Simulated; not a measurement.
# ClFGaH5N2Si: one molecule under many settings, part 2 of 2

Gaussian basis; the settings change from run to run.

## 7. BHLYP/cc-pVTZ-DK

This run has density fitting with cc-pVTZ-jkfit, D4 dispersion.

The input, in.yaml:

```yaml
crystal:
  periodic: [false, false, false]
  atoms:
    - {symbol: N, position_ang: [-0.946239, -1.328524, 0.222015]}
    - {symbol: Si, position_ang: [0.296163, -0.206377, 0.527196]}
    - {symbol: N, position_ang: [1.759756, -0.737334, -0.171544]}
    - {symbol: Ga, position_ang: [-0.720919, 1.793902, -0.377919]}
    - {symbol: F, position_ang: [0.018983, 3.368842, -0.619970]}
    - {symbol: Cl, position_ang: [-2.770890, 1.809273, -1.071876]}
    - {symbol: H, position_ang: [-0.889943, -2.296250, 0.494711]}
    - {symbol: H, position_ang: [-1.880324, -1.040870, -0.017643]}
    - {symbol: H, position_ang: [0.658197, 0.065874, 1.946498]}
    - {symbol: H, position_ang: [1.829914, -0.971843, -1.148169]}
    - {symbol: H, position_ang: [2.645303, -0.456704, 0.216692]}
basis:
  gaussian: {orbitals: cc-pVTZ-DK, fitting: {mean_field: cc-pVTZ-jkfit}}
hamiltonian: {xc: {name: BHLYP}, dispersion: d4}
output: {forces: true}
```

The run is started by

```bash
$ dft run in.yaml --threads 2 --pin off --events-out ev --progress --plain --max-ram 32768MiB --backend cuda --devices 0, --max-vram 18GiB
```

The log of the run, shortened:

```text
Functional definition: BHLYP
  name "BHLYP"
  cite "Becke, J. Chem. Phys. 98, 1372 (1993) doi:10.1063/1.464304"
  cite "Becke, Phys. Rev. A 38, 3098 (1988) doi:10.1103/PhysRevA.38.3098"
  cite "Lee, Yang & Parr, Phys. Rev. B 37, 785 (1988) doi:10.1103/PhysRevB.37.785"
[...]
836 factors; integrals over basis functions are off by at most 8.4e-1 eV
[...]
mean field -79137.50958306 eV, -2908.2498358469 hartree, gradient 4.5e-5 eV, S^2 0.000000; 0 other end points of the search recorded, 0 dependent functions left out
[...]
reference -79137.50979234 eV, -2908.2498435378 hartree; 45, 45 occupied and 226, 226 virtual orbitals, 836 factors
Total energy: -79137.92365016 eV, -2908.2650525323 hartree
Relativity: scalar
Atom 0 at    -0.946239    -1.328524     0.222015 Å, force    -0.261121    -0.152755     0.030951 eV/Å
Atom 1 at     0.296163    -0.206377     0.527196 Å, force     0.077940    -0.077653     0.148389 eV/Å
Atom 2 at     1.759756    -0.737334    -0.171544 Å, force     0.232697     0.096299    -0.196664 eV/Å
Atom 3 at    -0.720919     1.793902    -0.377919 Å, force     0.186927     0.202879    -0.028304 eV/Å
Atom 4 at     0.018983     3.368842    -0.619970 Å, force    -0.151161    -0.279400     0.040062 eV/Å
Atom 5 at    -2.770890     1.809273    -1.071876 Å, force     0.023494     0.016157     0.008257 eV/Å
Atom 6 at    -0.889943    -2.296250     0.494711 Å, force    -0.033239     0.396862    -0.123222 eV/Å
Atom 7 at    -1.880324    -1.040870    -0.017643 Å, force     0.373069    -0.151573     0.116982 eV/Å
Atom 8 at     0.658197     0.065874     1.946498 Å, force    -0.090487    -0.027224    -0.217703 eV/Å
Atom 9 at     1.829914    -0.971843    -1.148169 Å, force    -0.005448     0.085743     0.400774 eV/Å
Atom 10 at     2.645303    -0.456704     0.216692 Å, force    -0.352670    -0.109335    -0.179522 eV/Å
Dipole moment:     0.437926    -0.870559     0.214758 e Å
```

Run time: 6.5 s. Hardware: 1 × H100 (card shared with other runs) with 2 threads of AMD EPYC 7R13, shared host; peak host memory 0.84 GiB.

Largest force 0.419 eV/Å, dipole 4.79 D.

## 8. rPW86-PBE/cc-pVTZ

This run has a point charge of 0.50 e beside it, rVV10 dispersion.

Edit in.yaml of step 7 so:

```diff
@@ -15,4 +15,4 @@
 basis:
-  gaussian: {orbitals: cc-pVTZ-DK, fitting: {mean_field: cc-pVTZ-jkfit}}
-hamiltonian: {xc: {name: BHLYP}, dispersion: d4}
+  gaussian: {orbitals: cc-pVTZ, point_charges: [{charge: 0.50, position_ang: [6.410, -0.852, -0.965]}]}
+hamiltonian: {xc: {name: rPW86-PBE}, dispersion: rvv10}
 output: {forces: true}
```

Launched as before.

The log of the run, shortened:

```text
Functional definition: rPW86-PBE+rVV10
  name "rPW86-PBE+rVV10"
  cite "Murray, Lee & Langreth, J. Chem. Theory Comput. 5, 2754 (2009) doi:10.1021/ct900365q"
  cite "Perdew, Burke & Ernzerhof, Phys. Rev. Lett. 77, 3865 (1996) doi:10.1103/PhysRevLett.77.3865"
  cite "Vydrov & Van Voorhis, J. Chem. Phys. 133, 244103 (2010) doi:10.1063/1.3521275"
  cite "Sabatini, Gorni & de Gironcoli, Phys. Rev. B 87, 041108(R) (2013) doi:10.1103/PhysRevB.87.041108"
  parent "pbe"
[...]
1707 factors; their error is unknown
[...]
mean field -78606.78894757 eV, -2888.7462122279 hartree, gradient 4.0e-5 eV, S^2 0.000000; 0 other end points of the search recorded, 0 dependent functions left out
[...]
reference -78606.78908083 eV, -2888.7462171253 hartree; 45, 45 occupied and 226, 226 virtual orbitals, 1707 factors
Total energy: -78606.78908083 eV, -2888.7462171253 hartree
[...]
Atom 1 at     0.296163    -0.206377     0.527196 Å, force    -0.365323     0.539942     0.400322 eV/Å
Atom 2 at     1.759756    -0.737334    -0.171544 Å, force     0.536932    -0.336913    -0.169391 eV/Å
Atom 3 at    -0.720919     1.793902    -0.377919 Å, force    -0.063258    -0.510961     0.182203 eV/Å
Atom 4 at     0.018983     3.368842    -0.619970 Å, force     0.373742     0.659895    -0.103946 eV/Å
Atom 5 at    -2.770890     1.809273    -1.071876 Å, force    -0.385877    -0.017310    -0.136153 eV/Å
Atom 6 at    -0.889943    -2.296250     0.494711 Å, force    -0.020034    -0.270654     0.082537 eV/Å
Atom 7 at    -1.880324    -1.040870    -0.017643 Å, force    -0.265160     0.075333    -0.074967 eV/Å
Atom 8 at     0.658197     0.065874     1.946498 Å, force     0.104602     0.017624     0.118036 eV/Å
Atom 9 at     1.829914    -0.971843    -1.148169 Å, force    -0.018651    -0.047704    -0.275958 eV/Å
Atom 10 at     2.645303    -0.456704     0.216692 Å, force     0.179312     0.106751     0.126052 eV/Å
Dipole moment:     0.286558    -0.814120     0.184963 e Å
```

Run time: 7.5 s. Hardware: 1 × H100 (card shared with other runs) with 2 threads of AMD EPYC 7R13, shared host; peak host memory 0.86 GiB.

Largest force 0.765 eV/Å, dipole 4.24 D.

## 9. RPBE/def2-SVP

Set apart from the defaults: charge +1, multiplicity 2, restricted open-shell orbitals, D4 dispersion, high accuracy.

Edit in.yaml of step 8 so:

```diff
@@ -15,4 +15,7 @@
 basis:
-  gaussian: {orbitals: cc-pVTZ, point_charges: [{charge: 0.50, position_ang: [6.410, -0.852, -0.965]}]}
-hamiltonian: {xc: {name: rPW86-PBE}, dispersion: rvv10}
+  gaussian: {orbitals: def2-SVP}
+total_charge: 1
+magnetization: {spin_polarized: false, initial_magnetization: 1}
+hamiltonian: {xc: {name: RPBE}, dispersion: d4}
+accuracy: high
 output: {forces: true}
```

The run is started by

```bash
$ dft run in.yaml --threads 2 --pin off --events-out ev --progress --plain --max-ram 32768MiB --backend cpu
```

The log of the run, shortened:

```text
Functional definition: RPBE
  name "RPBE"
  cite "Hammer, Hansen & Nørskov, Phys. Rev. B 59, 7413 (1999) doi:10.1103/PhysRevB.59.7413"
  cite "Perdew, Burke & Ernzerhof, Phys. Rev. Lett. 77, 3865 (1996) doi:10.1103/PhysRevLett.77.3865"
[...]
2901 factors; integrals over basis functions are off by at most 7.8e-9 eV
[...]
mean field -78530.20351087 eV, -2885.9317493407 hartree, gradient 2.6e-8 eV, S^2 0.750000; 7 other end points of the search recorded, 0 dependent functions left out
[...]
reference -78530.20351531 eV, -2885.9317495038 hartree; 45, 44 occupied and 90, 91 virtual orbitals, 2901 factors
Total energy: -78531.04319228 eV, -2885.9626070634 hartree
Atom 0 at    -0.946239    -1.328524     0.222015 Å, force     0.025312     0.294188     0.140676 eV/Å
Atom 1 at     0.296163    -0.206377     0.527196 Å, force    -0.005016    -0.268950     0.745947 eV/Å
Atom 2 at     1.759756    -0.737334    -0.171544 Å, force    -0.257460     0.421059    -0.190525 eV/Å
Atom 3 at    -0.720919     1.793902    -0.377919 Å, force    -0.406848     0.946818    -0.580905 eV/Å
Atom 4 at     0.018983     3.368842    -0.619970 Å, force     0.347561    -0.041683     0.134712 eV/Å
Atom 5 at    -2.770890     1.809273    -1.071876 Å, force     0.074803    -0.351820     0.178264 eV/Å
Atom 6 at    -0.889943    -2.296250     0.494711 Å, force     0.131620    -0.933248    -0.044446 eV/Å
Atom 7 at    -1.880324    -1.040870    -0.017643 Å, force    -0.845658     0.126376    -0.216474 eV/Å
Atom 8 at     0.658197     0.065874     1.946498 Å, force    -0.132949     0.233923     0.314203 eV/Å
Atom 9 at     1.829914    -0.971843    -1.148169 Å, force     0.146260    -0.547967    -0.856880 eV/Å
Atom 10 at     2.645303    -0.456704     0.216692 Å, force     0.922375     0.121304     0.375427 eV/Å
Dipole moment:     0.806344    -1.516252     0.386739 e Å
```

Run time: 21 s. Hardware: 2 threads of AMD EPYC 7R13, shared host; peak memory 0.58 GiB.

Largest force 1.183 eV/Å.

## 10. HSE06/aug-cc-pVDZ

Edit in.yaml of step 9 so:

```diff
@@ -15,7 +15,4 @@
 basis:
-  gaussian: {orbitals: def2-SVP}
-total_charge: 1
-magnetization: {spin_polarized: false, initial_magnetization: 1}
-hamiltonian: {xc: {name: RPBE}, dispersion: d4}
-accuracy: high
+  gaussian: {orbitals: aug-cc-pVDZ}
+hamiltonian: {xc: {name: HSE06}}
 output: {forces: true}
```

The command is unchanged.

The log of the run, shortened:

```text
Functional definition: HSE06
  name "HSE06"
  cite "Heyd, Scuseria & Ernzerhof, J. Chem. Phys. 118, 8207 (2003) doi:10.1063/1.1564060"
  cite "Krukau, Vydrov, Izmaylov & Scuseria, J. Chem. Phys. 125, 224106 (2006) doi:10.1063/1.2404663"
  cite "Heyd & Scuseria, J. Chem. Phys. 120, 7274 (2004) doi:10.1063/1.1668634"
  cite "Ernzerhof & Perdew, J. Chem. Phys. 109, 3313 (1998) doi:10.1063/1.476928"
  cite "Perdew, Burke & Ernzerhof, Phys. Rev. Lett. 77, 3865 (1996) doi:10.1103/PhysRevLett.77.3865"
  parent pbe
[...]
  # The whole range is PBE's own exchange, as in plane waves. The composition of these papers is wPBEh.
[...]
2040 factors; integrals over basis functions are off by at most 8.4e-4 eV
220 factors; integrals over basis functions are off by at most 5.5e-7 eV
[...]
Atom 1 at     0.296163    -0.206377     0.527196 Å, force    -0.111781     0.720785     0.334555 eV/Å
Atom 2 at     1.759756    -0.737334    -0.171544 Å, force     0.534351    -0.301337    -0.216569 eV/Å
Atom 3 at    -0.720919     1.793902    -0.377919 Å, force     0.091738    -0.254699     0.114252 eV/Å
Atom 4 at     0.018983     3.368842    -0.619970 Å, force     0.157437     0.317932    -0.044950 eV/Å
Atom 5 at    -2.770890     1.809273    -1.071876 Å, force    -0.290130     0.013696    -0.099143 eV/Å
Atom 6 at    -0.889943    -2.296250     0.494711 Å, force     0.011376    -0.172115     0.054720 eV/Å
Atom 7 at    -1.880324    -1.040870    -0.017643 Å, force    -0.171409     0.045902    -0.032802 eV/Å
Atom 8 at     0.658197     0.065874     1.946498 Å, force     0.048506     0.049448     0.199299 eV/Å
Atom 9 at     1.829914    -0.971843    -1.148169 Å, force     0.023144    -0.035062    -0.183726 eV/Å
Atom 10 at     2.645303    -0.456704     0.216692 Å, force     0.164603     0.064358     0.056334 eV/Å
Dipole moment:     0.424748    -0.841875     0.208398 e Å
```

It took 12 s on 2 threads of AMD EPYC 7R13, shared host; peak memory 0.87 GiB.

Largest force 0.802 eV/Å, dipole 4.64 D.

## 11. All runs side by side

```csv
level,charge,multiplicity,geometry,functions,energy (eV),time
BHLYP/6-31G*,1,2,shaken,128,-78536.304,7.5 s
revPBE/x2c-TZVPPall,0,1,relaxed,295,-79132.615,8 s
wPBEh/cc-pVTZ-DK,0,1,shaken,271,-79120.730,13 s
MP2/aug-cc-pVTZ,0,1,shaken,412,-78488.048,14 s
B3LYP5/def2-TZVPD,0,1,relaxed,302,-78557.783,10 s
BHLYP/cc-pVTZ-DK,0,1,relaxed,271,-79137.924,6.5 s
rPW86-PBE/cc-pVTZ,0,1,"relaxed, point charge",271,-78606.789,7.5 s
RPBE/def2-SVP,1,2,relaxed,135,-78531.043,21 s
HSE06/aug-cc-pVDZ,0,1,relaxed,204,-78540.421,12 s
```

## 12. What came out

This closing draws on all 2 parts.

```
                                         quantity                    value
                                             runs                        9
                                         quickest  BHLYP/cc-pVTZ-DK, 6.5 s
                                          slowest      RPBE/def2-SVP, 21 s
spread of total energies, same state and geometry                 597.5 eV
                  dipole, same state and geometry           4.64 to 4.79 D
```

Run time spans a factor of 3, from BHLYP/cc-pVTZ-DK to RPBE/def2-SVP. The jobs differ in tasks and options as well as level. The totals spread over 598 eV; they can't be compared across methods or bases. Some of these runs are scalar-relativistic and others not, which shifts the totals of all-electron atoms past neon by eV; core potentials, where a basis has them, take the core out of the total altogether. At the PBE0-D4/def2-TZVP geometry and in the same state, runs without warnings or point charges leave forces up to 0.80 eV/Å (HSE06/aug-cc-pVDZ), against 8.9 eV/Å where the atoms were moved. At that geometry and state the dipole changes by 3 % between the lowest and highest value.
